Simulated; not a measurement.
# LiSe+ (quintet): correlated methods under varied settings

Aim: run LiSe+ (quintet) at one geometry under a spread of methods and options, and see what each costs and gives.

Computed with an electronic-structure code, Gaussian basis. Level: the settings change from run to run.

19 further runs of the same task are left out: 7 for a known fault of the program, 2 that didn't finish, 10 set aside as unsound or not needed.

### Step 1. The geometry

The geometry is a PBE0/def2-TZVP stationary point (not a proven minimum) of the parent state, kept for this charge and spin. No spin-orbit coupling is included. The filled d shell of Se may be among the frozen orbitals whatever the setting's name suggests; the logs give the count.

2 atoms, charge 1, spin multiplicity 5.

Atoms are counted from 1 here; the program's logs count them from 0.

Bond lengths: Se1–Li2 2.568 Å.

### Step 2. MP2 on ROHF/6-31G

Contents of in.yaml:

```yaml
crystal:
  periodic: [false, false, false]
  atoms:
    - {symbol: Se, position_ang: [0.000000, 0.000000, 0.000000]}
    - {symbol: Li, position_ang: [0.000000, 0.000000, 2.568200]}
basis:
  gaussian: {orbitals: 6-31G, fitting: {mean_field: def2-universal-jkfit}}
total_charge: 1
magnetization: {spin_polarized: false, initial_magnetization: 4}
correlation: {method: mp2, electrons: all}
```

On the command line:

```bash
$ dft run in.yaml --threads 1 --pin off --events-out ev --progress --plain --max-ram 2393MiB
```

Output:

```text
Functional definition: HF
  name "HF"
  cite "Fock, Z. Phys. 61, 126 (1930) doi:10.1007/BF01340294"
  parent pbe
  exchange = exact_x
  correlation = 0
317 factors; integrals over basis functions are off by at most 5.0e-2 eV
mean field evaluation 1: about -65485.0808 eV, gradient 7.1e0 eV
mean field evaluation 2: about -65485.4348 eV, gradient 1.2e0 eV
mean field evaluation 4: about -65485.4448 eV, gradient 2.2e-3 eV
mean field evaluation 8: about -65485.4438 eV, gradient 3.1e-1 eV
mean field -65485.44475686 eV, -2406.5457071859 hartree, gradient 2.1e-6 eV, S^2 6.000000; 2 other end points of the search recorded, 0 dependent functions left out
mean field evaluation 16: about -65485.4551 eV, gradient 1.3e-1 eV
reference -65485.44475686 eV, -2406.5457071859 hartree; 20, 16 occupied and 18, 22 virtual orbitals, 317 factors
second order -5.71254224 eV of doubles, -0.00920832 eV of singles
Total energy: -65491.16650742 eV, -2406.7559776407 hartree
```

Run time: 0.3 s. Hardware: 1 thread of Arm Neoverse V2, shared host.

### Step 3. CCSD on ROHF/cc-pVDZ

Contents of in.yaml:

```yaml
crystal:
  periodic: [false, false, false]
  atoms:
    - {symbol: Se, position_ang: [0.000000, 0.000000, 0.000000]}
    - {symbol: Li, position_ang: [0.000000, 0.000000, 2.568200]}
basis:
  gaussian: {orbitals: cc-pVDZ}
total_charge: 1
magnetization: {spin_polarized: false, initial_magnetization: 4}
correlation: {method: ccsd, electrons: valence, diis_vectors: 2}
scf: {lower_state_search: full}
```

Same command.

Output, cut to the lines that bear on the results:

```text
Functional definition: HF
  name "HF"
  cite "Fock, Z. Phys. 61, 126 (1930) doi:10.1007/BF01340294"
  parent pbe
[...]
459 factors; integrals over basis functions are off by at most 3.4e-4 eV
[...]
mean field -65493.96432198 eV, -2406.8587954292 hartree, gradient 1.9e-6 eV, S^2 6.000000; 9 other end points of the search recorded, 0 dependent functions left out
determinant -65493.96432198 eV, -2406.8587954292 hartree, with singles and doubles -65496.45739785 eV, -2406.9504142775 hartree
determinant -65492.74193654 eV, -2406.8138735929 hartree, with singles and doubles -65495.16415830 eV, -2406.9028886007 hartree
determinant -65491.47501599 eV, -2406.7673151213 hartree, with singles and doubles -65493.99617701 eV, -2406.8599660800 hartree
9 core orbitals not correlated: weight in the atoms' cores, before any rotation towards them, 1.000 or more for the frozen orbitals, at most 0.000 for the correlated occupied ones
reference -65493.96432198 eV, -2406.8587954292 hartree; 11, 7 occupied and 21, 25 virtual orbitals, 459 factors
second order -2.06588215 eV of doubles, -0.01854647 eV of singles
cycle   1  -2.49436041 eV  change   -2.8e-2 eV  update   5.7e-3
[...]
cycle   7  -2.49570809 eV  change   -7.1e-7 eV  update   9.0e-6
Total energy: -65496.46003007 eV, -2406.9505110099 hartree
```

It took 1.5 s on 1 thread of Arm Neoverse V2, shared host.

From the report: correlation -2.4957 eV; T1 0.009; largest double amplitude 0.05.

### Step 4. BCCD/cc-pVDZ

Edit in.yaml of step 3 so:

```diff
@@ -9,3 +9,3 @@
 magnetization: {spin_polarized: false, initial_magnetization: 4}
-correlation: {method: ccsd, electrons: valence, diis_vectors: 2}
-scf: {lower_state_search: full}
+hamiltonian: {xc: {name: B3LYP}}
+correlation: {method: bccd, electrons: valence}
```

Same command.

Output, cut to the lines that bear on the results:

```text
Functional definition: B3LYP
  name "B3LYP"
  cite "Stephens, Devlin, Chabalowski & Frisch, J. Phys. Chem. 98, 11623 (1994) doi:10.1021/j100096a001"
  cite "Becke, Phys. Rev. A 38, 3098 (1988) doi:10.1103/PhysRevA.38.3098"
  cite "Lee, Yang & Parr, Phys. Rev. B 37, 785 (1988) doi:10.1103/PhysRevB.37.785"
  cite "Vosko, Wilk & Nusair, Can. J. Phys. 58, 1200 (1980) doi:10.1139/p80-159"
[...]
459 factors; integrals over basis functions are off by at most 3.4e-4 eV
[...]
mean field -65540.83577125 eV, -2408.5812894195 hartree, gradient 2.6e-6 eV, S^2 6.000000; 0 other end points of the search recorded, 0 dependent functions left out
[...]
9 core orbitals not correlated: weight in the atoms' cores, before any rotation towards them, 1.000 or more for the frozen orbitals, at most 0.000 for the correlated occupied ones
reference -65493.79485371 eV, -2406.8525675853 hartree; 11, 7 occupied and 21, 25 virtual orbitals, 459 factors
second order -2.12540387 eV of doubles, -0.14306684 eV of singles
cycle   1  -2.54504520 eV  change   -2.8e-1 eV  update   3.9e-2
[...]
cycle   8  -2.63486157 eV  change    5.1e-6 eV  update   8.6e-6
Total energy: -65496.42971528 eV, -2406.9493969619 hartree
```

Run time: 1.9 s. Hardware: 1 thread of Arm Neoverse V2, shared host.

From the report: correlation -2.6349 eV; largest double amplitude 0.05.

### Step 5. MP2 on UHF/def2-TZVP

Contents of in.yaml:

```yaml
crystal:
  periodic: [false, false, false]
  atoms:
    - {symbol: Se, position_ang: [0.000000, 0.000000, 0.000000]}
    - {symbol: Li, position_ang: [0.000000, 0.000000, 2.568200]}
basis:
  gaussian: {orbitals: def2-TZVP}
total_charge: 1
magnetization: {spin_polarized: true, initial_magnetization: 4}
correlation: {method: mp2, electrons: outside_noble_gas}
```

The command is unchanged.

Output:

```text
Functional definition: HF
  name "HF"
  cite "Fock, Z. Phys. 61, 126 (1930) doi:10.1007/BF01340294"
  parent pbe
  exchange = exact_x
  correlation = 0
474 factors; integrals over basis functions are off by at most 9.6e-4 eV
mean field evaluation 1: about -65494.6116 eV, gradient 6.3e0 eV
mean field evaluation 2: about -65494.6184 eV, gradient 6.3e0 eV
mean field evaluation 4: about -65494.8073 eV, gradient 6.3e-1 eV
mean field evaluation 8: about -65494.8160 eV, gradient 3.9e-3 eV
mean field evaluation 16: about -65494.1529 eV, gradient 2.9e0 eV
mean field -65494.81603466 eV, -2406.8900952930 hartree, gradient 2.9e-6 eV, S^2 6.000804; 2 other end points of the search recorded, 0 dependent functions left out
15 core orbitals not correlated: weight in the atoms' cores, before any rotation towards them, 1.000 or more for the frozen orbitals, at most 0.000 for the correlated occupied ones
reference -65494.81603466 eV, -2406.8900952930 hartree; 5, 1 occupied and 42, 46 virtual orbitals, 474 factors
second order -2.20300652 eV of doubles, -0.00000000 eV of singles
Total energy: -65497.01904118 eV, -2406.9710542892 hartree
```

Run time: 0.48 s. Hardware: 1 thread of Arm Neoverse V2, shared host.

From the report: ⟨S²⟩ of the determinant 6.001 (pure quintet: 6.00).

### Step 6. MP2 on ROHF/STO-3G

Contents of in.yaml:

```yaml
crystal:
  periodic: [false, false, false]
  atoms:
    - {symbol: Se, position_ang: [0.000000, 0.000000, 0.000000]}
    - {symbol: Li, position_ang: [0.000000, 0.000000, 2.568200]}
basis:
  gaussian: {orbitals: STO-3G}
total_charge: 1
magnetization: {spin_polarized: false, initial_magnetization: 4}
hamiltonian: {pseudopotentials: {relativity: none}}
correlation: {method: mp2, electrons: all}
```

Launched as before.

Output:

```text
Functional definition: HF
  name "HF"
  cite "Fock, Z. Phys. 61, 126 (1930) doi:10.1007/BF01340294"
  parent pbe
  exchange = exact_x
  correlation = 0
233 factors; integrals over basis functions are off by at most 4.8e-4 eV
mean field evaluation 1: about -64778.3502 eV, gradient 3.1e0 eV
mean field evaluation 2: about -64778.3558 eV, gradient 3.1e0 eV
mean field evaluation 4: about -64778.4857 eV, gradient 1.4e-1 eV
mean field evaluation 8: about -64778.4866 eV, gradient 1.5e-6 eV
mean field -64778.48664253 eV, -2380.5654756776 hartree, gradient 1.5e-6 eV, S^2 6.000000; 2 other end points of the search recorded, 0 dependent functions left out
mean field evaluation 16: about -64778.4232 eV, gradient 2.2e0 eV
reference -64778.48664253 eV, -2380.5654756776 hartree; 20, 16 occupied and 3, 7 virtual orbitals, 233 factors
second order -0.05090931 eV of doubles, -0.00345353 eV of singles
Total energy: -64778.54100537 eV, -2380.5674734754 hartree
```

It took 0.12 s on 1 thread of Arm Neoverse V2, shared host.

### Step 7. NEVPT2(12,8)/6-31G*

Contents of in.yaml:

```yaml
crystal:
  periodic: [false, false, false]
  atoms:
    - {symbol: Se, position_ang: [0.000000, 0.000000, 0.000000]}
    - {symbol: Li, position_ang: [0.000000, 0.000000, 2.568200]}
basis:
  gaussian: {orbitals: "6-31G*"}
total_charge: 1
magnetization: {spin_polarized: false, initial_magnetization: 4}
correlation: {method: sc_nevpt2, electrons: valence, active_space: {window: {electrons: 12, orbitals: 8}}}
```

Same command.

Output, cut to the lines that bear on the results:

```text
Functional definition: HF
  name "HF"
  cite "Fock, Z. Phys. 61, 126 (1930) doi:10.1007/BF01340294"
  parent pbe
[...]
472 factors; integrals over basis functions are off by at most 9.0e-4 eV
[...]
mean field -65486.64062104 eV, -2406.5896543841 hartree, gradient 2.1e-6 eV, S^2 6.000000; 2 other end points of the search recorded, 0 dependent functions left out
reference -65486.64062104 eV, -2406.5896543841 hartree; 20, 16 occupied and 30, 34 virtual orbitals, 472 factors
state -65486.64148115 eV, -2406.5896859922 hartree
state -65486.64148115 eV, -2406.5896859922 hartree; corrected -65492.18995878 eV, -2406.7935887845 hartree
WARN: 4 active orbitals are nearly empty or full. The corrections depend on them more than the energy does, and are more stable in an active space without them
Total energy: -65492.18995878 eV, -2406.7935887845 hartree
```

It took 4.1 s on 1 thread of Arm Neoverse V2, shared host.

From the report: 70 determinants; active occupations 2.00, 2.00, 2.00, 2.00, 1.00, 1.00, 1.00, 1.00. The report marks this result as in doubt.

### Step 8. BCCD(T)/pcseg-2

Contents of in.yaml:

```yaml
crystal:
  periodic: [false, false, false]
  atoms:
    - {symbol: Se, position_ang: [0.000000, 0.000000, 0.000000]}
    - {symbol: Li, position_ang: [0.000000, 0.000000, 2.568200]}
basis:
  gaussian: {orbitals: pcseg-2}
total_charge: 1
magnetization: {spin_polarized: false, initial_magnetization: 4}
hamiltonian: {xc: {name: PBE0}}
correlation: {method: bccd_t, electrons: outside_noble_gas}
```

Same command.

Output, cut to the lines that bear on the results:

```text
Functional definition: PBE0
  name "PBE0"
  cite "Adamo & Barone, J. Chem. Phys. 110, 6158 (1999) doi:10.1063/1.478522"
  cite "Perdew, Burke & Ernzerhof, Phys. Rev. Lett. 77, 3865 (1996) doi:10.1103/PhysRevLett.77.3865"
  parent pbe
[...]
458 factors; integrals over basis functions are off by at most 1.4e-3 eV
[...]
mean field -65533.51144007 eV, -2408.3121252130 hartree, gradient 6.1e-6 eV, S^2 6.000000; 0 other end points of the search recorded, 0 dependent functions left out
[...]
15 core orbitals not correlated: weight in the atoms' cores, before any rotation towards them, 1.000 or more for the frozen orbitals, at most 0.000 for the correlated occupied ones
reference -65494.99237855 eV, -2406.8965758114 hartree; 5, 1 occupied and 38, 42 virtual orbitals, 458 factors
second order -2.21828413 eV of doubles, -0.04862424 eV of singles
cycle   1  -2.59023443 eV  change   -3.2e-1 eV  update   3.7e-2
[...]
cycle   9  -2.67213004 eV  change   -1.4e-6 eV  update   4.0e-6
perturbative correction -0.08287669 eV, -0.0030456623 hartree
Total energy: -65497.74738528 eV, -2406.9978204413 hartree
```

It took 2.3 s on 1 thread of Arm Neoverse V2, shared host.

From the report: correlation -2.7550 eV; largest double amplitude 0.05.

### Step 9. BCCD(T) on ROHF/cc-pVDZ

Contents of in.yaml:

```yaml
crystal:
  periodic: [false, false, false]
  atoms:
    - {symbol: Se, position_ang: [0.000000, 0.000000, 0.000000]}
    - {symbol: Li, position_ang: [0.000000, 0.000000, 2.568200]}
basis:
  gaussian: {orbitals: cc-pVDZ}
total_charge: 1
magnetization: {spin_polarized: false, initial_magnetization: 4}
correlation: {method: bccd_t, electrons: valence}
```

The command is unchanged.

Output, cut to the lines that bear on the results:

```text
Functional definition: HF
  name "HF"
  cite "Fock, Z. Phys. 61, 126 (1930) doi:10.1007/BF01340294"
  parent pbe
[...]
459 factors; integrals over basis functions are off by at most 3.4e-4 eV
[...]
mean field -65493.96432198 eV, -2406.8587954292 hartree, gradient 1.9e-6 eV, S^2 6.000000; 4 other end points of the search recorded, 0 dependent functions left out
determinant -65493.96432198 eV, -2406.8587954292 hartree, with singles and doubles -65496.45739785 eV, -2406.9504142775 hartree
determinant -65492.74193654 eV, -2406.8138735929 hartree, with singles and doubles -65495.16415830 eV, -2406.9028886007 hartree
determinant -65491.47501599 eV, -2406.7673151213 hartree, with singles and doubles -65493.99617701 eV, -2406.8599660800 hartree
9 core orbitals not correlated: weight in the atoms' cores, before any rotation towards them, 1.000 or more for the frozen orbitals, at most 0.000 for the correlated occupied ones
reference -65493.96432198 eV, -2406.8587954292 hartree; 11, 7 occupied and 21, 25 virtual orbitals, 459 factors
second order -2.06588215 eV of doubles, -0.01854647 eV of singles
cycle   1  -2.49322338 eV  change   -2.7e-2 eV  update   5.8e-3
[...]
cycle   6  -2.49383057 eV  change   -5.9e-6 eV  update   2.2e-5
perturbative correction -0.03926473 eV, -0.0014429521 hartree
Total energy: -65496.49741727 eV, -2406.9518849643 hartree
```

It took 1.7 s on 1 thread of Arm Neoverse V2, shared host.

From the report: correlation -2.5331 eV; largest double amplitude 0.05.

### Step 10. BCCD on ROHF/def2-TZVP

Contents of in.yaml:

```yaml
crystal:
  periodic: [false, false, false]
  atoms:
    - {symbol: Se, position_ang: [0.000000, 0.000000, 0.000000]}
    - {symbol: Li, position_ang: [0.000000, 0.000000, 2.568200]}
basis:
  gaussian: {orbitals: def2-TZVP}
total_charge: 1
magnetization: {spin_polarized: false, initial_magnetization: 4}
hamiltonian: {pseudopotentials: {relativity: none}}
correlation: {method: bccd, electrons: outside_noble_gas}
scf: {omitted_lower_state_checks: [cluster_reference]}
```

The command is unchanged.

Output, cut to the lines that bear on the results:

```text
Functional definition: HF
  name "HF"
  cite "Fock, Z. Phys. 61, 126 (1930) doi:10.1007/BF01340294"
  parent pbe
[...]
474 factors; integrals over basis functions are off by at most 9.6e-4 eV
[...]
mean field -65494.78541559 eV, -2406.8889700630 hartree, gradient 1.9e-6 eV, S^2 6.000000; 2 other end points of the search recorded, 0 dependent functions left out
15 core orbitals not correlated: weight in the atoms' cores, before any rotation towards them, 1.000 or more for the frozen orbitals, at most 0.000 for the correlated occupied ones
reference -65494.78541559 eV, -2406.8889700630 hartree; 5, 1 occupied and 42, 46 virtual orbitals, 474 factors
second order -2.20801118 eV of doubles, -0.00452982 eV of singles
cycle   1  -2.54271286 eV  change   -3.3e-1 eV  update   4.0e-2
[...]
cycle   9  -2.62859562 eV  change   -1.4e-6 eV  update   3.4e-6
Total energy: -65497.41401121 eV, -2406.9855691703 hartree
Checks for a lower state left out: cluster_reference
```

Wall time 0.96 s (1 thread of Arm Neoverse V2, shared host).

From the report: correlation -2.6286 eV; largest double amplitude 0.04.

### Step 11. All runs side by side

 † marks a result that the program doubts.

```csv
level,correlated,functions,energy (eV),time
MP2 on ROHF/6-31G,all,38,-65491.1665,0.3 s
CCSD on ROHF/cc-pVDZ,valence,41,-65496.4600,1.5 s
BCCD/cc-pVDZ (on B3LYP orbitals),valence,41,-65496.4297,1.9 s
MP2 on UHF/def2-TZVP,outside noble gas,62,-65497.0190,0.48 s
MP2 on ROHF/STO-3G,all,23,-64778.5410,0.12 s
"NEVPT2(12,8)/6-31G* †",valence,50,-65492.1900,4.1 s
BCCD(T)/pcseg-2 (on PBE0 orbitals),outside noble gas,58,-65497.7474,2.3 s
BCCD(T) on ROHF/cc-pVDZ,valence,41,-65496.4974,1.7 s
BCCD on ROHF/def2-TZVP,outside noble gas,62,-65497.4140,0.96 s
```

### Step 12. Summary of results

| quantity | value |
| --- | --- |
| runs | 9 |
| quickest | MP2 on ROHF/STO-3G, 0.12 s |
| slowest | NEVPT2(12,8)/6-31G* †, 4.1 s |

In words: Total energies in different bases, with other cores or another treatment of relativity can't be set against each other. NEVPT2(12,8)/6-31G* † took 34 times as long as MP2 on ROHF/STO-3G; the jobs differ in more than the method.
